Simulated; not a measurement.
# TiO2 (P4_2/mnm): phonon calculation by linear response, by script

What are the phonon frequencies of TiO2 (P4_2/mnm)? Aim: a phonon calculation by linear response, for TiO2 (P4_2/mnm), run from a script.

Computed with the Python package of the program. Level of theory: DFT PBEsol, plane waves, PAW.

**Measured values to compare with.**

From “Shallow Valence Band of Rutile GeO2 and P-type Doping”, 2020, arxiv:2011.08928, for a bulk crystal of TiO2 at 1.6 K: band gap 3.03 eV (direct).

The runs below are set against these values where they give the same quantity.

## Step 1: Starting point

The structure is tetragonal, space group P4_2/mnm (No. 136). The conventional cell has a = 4.592 Å, b = 4.592 Å, c = 2.957 Å, α = 90.00°, β = 90.00°, γ = 90.00°. Ti (site symmetry mmm) has 6 O at 1.95 to 1.98 Å as nearest neighbours. Around O (site symmetry m2m) lie 3 Ti at 1.95 to 1.98 Å.

The script reads POSCAR_tio2:

```text
TiO2
1.0
   4.59220000    0.00000000    0.00000000
   0.00000000    4.59220000    0.00000000
   0.00000000    0.00000000    2.95740000
Ti O
2 4
Direct
   0.00000000    0.00000000    0.00000000
   0.50000000    0.50000000    0.50000000
   0.30496000    0.30496000    0.00000000
   0.19504000    0.80496000    0.50000000
   0.69504000    0.69504000    0.00000000
   0.80496000    0.19504000    0.50000000
```

## Step 2: The code

dfpt_tio2.py

```python
# -*- coding: utf-8 -*-
"""DFPT phonons of TiO2."""

from pathlib import Path

import dft as az
from ase.io import read
import numpy as np

atoms = read("POSCAR_tio2", format="vasp")
system = az.Crystal.from_ase(atoms)

setup = system.calculation()
setup = setup.functional(az.Functional.PBESOL)
setup = setup.basis(630, xc_grid=2)
setup = setup.accuracy("medium")
setup = setup.occupations(az.OccupationsMethod.FIXED)
setup = setup.initial_density(normalization="atom")
setup = setup.kpoints(6, 6, 8)
setup = setup.phonons("dfpt", dielectric=True, lo_to_directions=[(1, 0, 0)])
out = setup.run(threads=1, pin="off", runs_dir="runs")
ph = out.phonons

print("Gamma modes (1/cm):", " ".join(f"{w:.1f}" for w in ph.gamma_omega_inv_cm))
print("in meV:", " ".join(f"{w * 0.1239842:.2f}" for w in ph.gamma_omega_inv_cm))
field = out.phonons_dielectric
print("eps_inf diagonal:", np.round(np.diag(field.eps_inf), 3))
for site, z in zip(out.lattice.sites, field.zstar_e):
    print(f"Born charge {site.symbol:2s}", np.round(np.diag(z), 3) + 0.0)
rows = (Path(out.output_folder) / "results" / "optical_modes.tsv").read_text().splitlines()
for line in rows:
    if not line.startswith("#"):
        print("  ".join(f"{float(v):.3f}" for v in line.split()[:8]))
```

## Step 3: What the engine is handed

The engine receives this input:

```yaml
crystal:
  lattice:
    - [4.5922, 0.0, 0.0]
    - [0.0, 4.5922, 0.0]
    - [0.0, 0.0, 2.9574]
  atoms:
    - { symbol: Ti, position: [0.0, 0.0, 0.0] }
    - { symbol: Ti, position: [0.5, 0.5, 0.5] }
    - { symbol: O, position: [0.30496, 0.30496, 0.0] }
    - { symbol: O, position: [0.19504, 0.80496, 0.5] }
    - { symbol: O, position: [0.69504, 0.69504, 0.0] }
    - { symbol: O, position: [0.80496, 0.19504, 0.5] }
accuracy: medium
basis:
  ecutwfc: 630.0
  xc_grid: 2
kpoints:
  mp_grid:
    grid: [6, 6, 8]
hamiltonian:
  xc: pbesol
scf:
  occupations:
    method: fixed
  initial_density:
    normalization: atom
phonons:
  method: dfpt
  dielectric: true
  lo_to_directions:
    - [1.0, 0.0, 0.0]
```

## Step 4: Running it

Command:

```
> python dfpt_tio2.py
```

Standard output:

```text
DeckWarning: phonons.dielectric: true without phonons.rigid_motions: the static dielectric tensor ε⁰ will be withheld (ε∞, Z* and the rows of modes are given); for a crystal or a slab, whose only rigid motions are the translations, set phonons.rigid_motions: translations
Gamma modes (1/cm): -36.9 0.0 0.0 0.0 56.6 59.4 59.4 144.6 362.3 362.3 370.7 414.0 441.4 441.4 470.0 470.0 583.6 788.0
in meV: -4.58 0.00 0.00 0.00 7.02 7.36 7.36 17.93 44.92 44.92 45.96 51.33 54.72 54.72 58.27 58.27 72.36 97.70
eps_inf diagonal: [7.424 7.424 8.894]
Born charge Ti [6.268 6.268 7.692]
Born charge Ti [6.268 6.268 7.692]
Born charge O  [-3.134 -3.134 -3.846]
Born charge O  [-3.134 -3.134 -3.846]
Born charge O  [-3.134 -3.134 -3.846]
Born charge O  [-3.134 -3.134 -3.846]
0.000  0.000  0.000  -36.938  1.000  142.363  0.000  -0.000
0.000  0.000  0.000  56.614  1.000  0.000  0.000  0.000
0.000  0.000  0.000  59.352  2.000  188.346  4.082  0.000
0.000  0.000  0.000  144.590  1.000  0.000  0.000  0.000
0.000  0.000  0.000  362.340  2.000  7.960  0.173  0.000
0.000  0.000  0.000  370.672  1.000  0.000  0.000  -0.000
0.000  0.000  0.000  414.004  1.000  0.000  0.000  0.000
0.000  0.000  0.000  441.381  2.000  0.000  0.000  -0.000
0.000  0.000  0.000  469.953  2.000  31.728  0.688  0.000
0.000  0.000  0.000  583.648  1.000  0.000  0.000  -0.000
0.000  0.000  0.000  788.004  1.000  0.000  0.000  0.000
1.000  0.000  0.000  -36.938  1.000  142.363  0.000  0.000
1.000  0.000  0.000  56.614  1.000  0.000  0.000  -0.000
1.000  0.000  0.000  59.352  1.000  94.173  0.000  0.000
1.000  0.000  0.000  144.590  1.000  0.000  0.000  -0.000
1.000  0.000  0.000  348.988  1.000  0.898  0.039  -0.000
1.000  0.000  0.000  362.340  1.000  3.980  0.000  0.000
1.000  0.000  0.000  370.672  1.000  0.000  0.000  0.000
1.000  0.000  0.000  414.004  1.000  0.000  0.000  -0.000
1.000  0.000  0.000  425.081  1.000  3.258  0.141  0.000
1.000  0.000  0.000  441.381  2.000  0.000  0.000  0.000
1.000  0.000  0.000  469.953  1.000  15.864  0.000  0.000
1.000  0.000  0.000  583.648  1.000  0.000  0.000  -0.000
1.000  0.000  0.000  760.512  1.000  109.861  4.762  -0.000
1.000  0.000  0.000  788.004  1.000  0.000  0.000  0.000
```

(Warnings from the package without file and line.)

Run time: 11 min. Hardware: 1 thread of Arm Neoverse V1, shared host; peak memory 2.1 GiB.

Lines on the test bed's own set-up are left out of the output.

A comment line of the script is reworded here; the code is as run.

## Step 5: Size and end state of the run

From the engine's report, whether the script printed it or not:

| item | value |
| --- | --- |
| SCF cycles in all | 15 |
| k-points solved | 148 |
| plane waves | 2225 |
| bands | 30 |
| valence electrons | 48 |
| free energy (eV) | -7199.63050 |
| Fermi level (eV) | 9.031 |
| lowest empty less highest filled level on the mesh, by band count (eV) | 1.863 |

## Step 6: Phonon frequencies

Frequencies in cm⁻¹ (negative: imaginary):

| q | frequencies |
| --- | --- |
| 0.000 0.000 0.000 | -37 0 0 0 57 59 59 145 362 362 371 414 441 441 470 470 584 788 |

## Step 7: What came out

| quantity | value |
| --- | --- |
| free energy | -7199.6305 eV (-1199.9384 eV/atom) |
| gap on the mesh | 1.86 eV |
| highest frequency | 788 cm⁻¹ |
| lowest frequency | -37 cm⁻¹ |

In words: A mode is imaginary (37i cm⁻¹), so the structure as given is not at a minimum, or not relaxed at these settings. On the mesh the gap is 1.86 eV; the true edges may lie between its points. A measured gap of TiO2 is 3.03 eV (direct; 1.6 K; quoted in “Shallow Valence Band of Rutile GeO2 and P-type Doping”, 2020, arxiv:2011.08928); the calculated 1.86 eV misses it by -38.5 %. 3 values of this kind are on record in papers (3.02 to 3.05 eV); this one was drawn at random among those near their median. Semilocal functionals underestimate gaps, which is the main cause of such a shortfall; excitons and temperature, left out, lower measured gaps and so can't explain it. What to keep in mind:
- No spin polarisation was allowed.
- The cell isn't relaxed first, so the values belong to this volume.
- A negative frequency stands for an imaginary mode.
- The structure is taken as given; imaginary modes can come from an unrelaxed or unstable start.
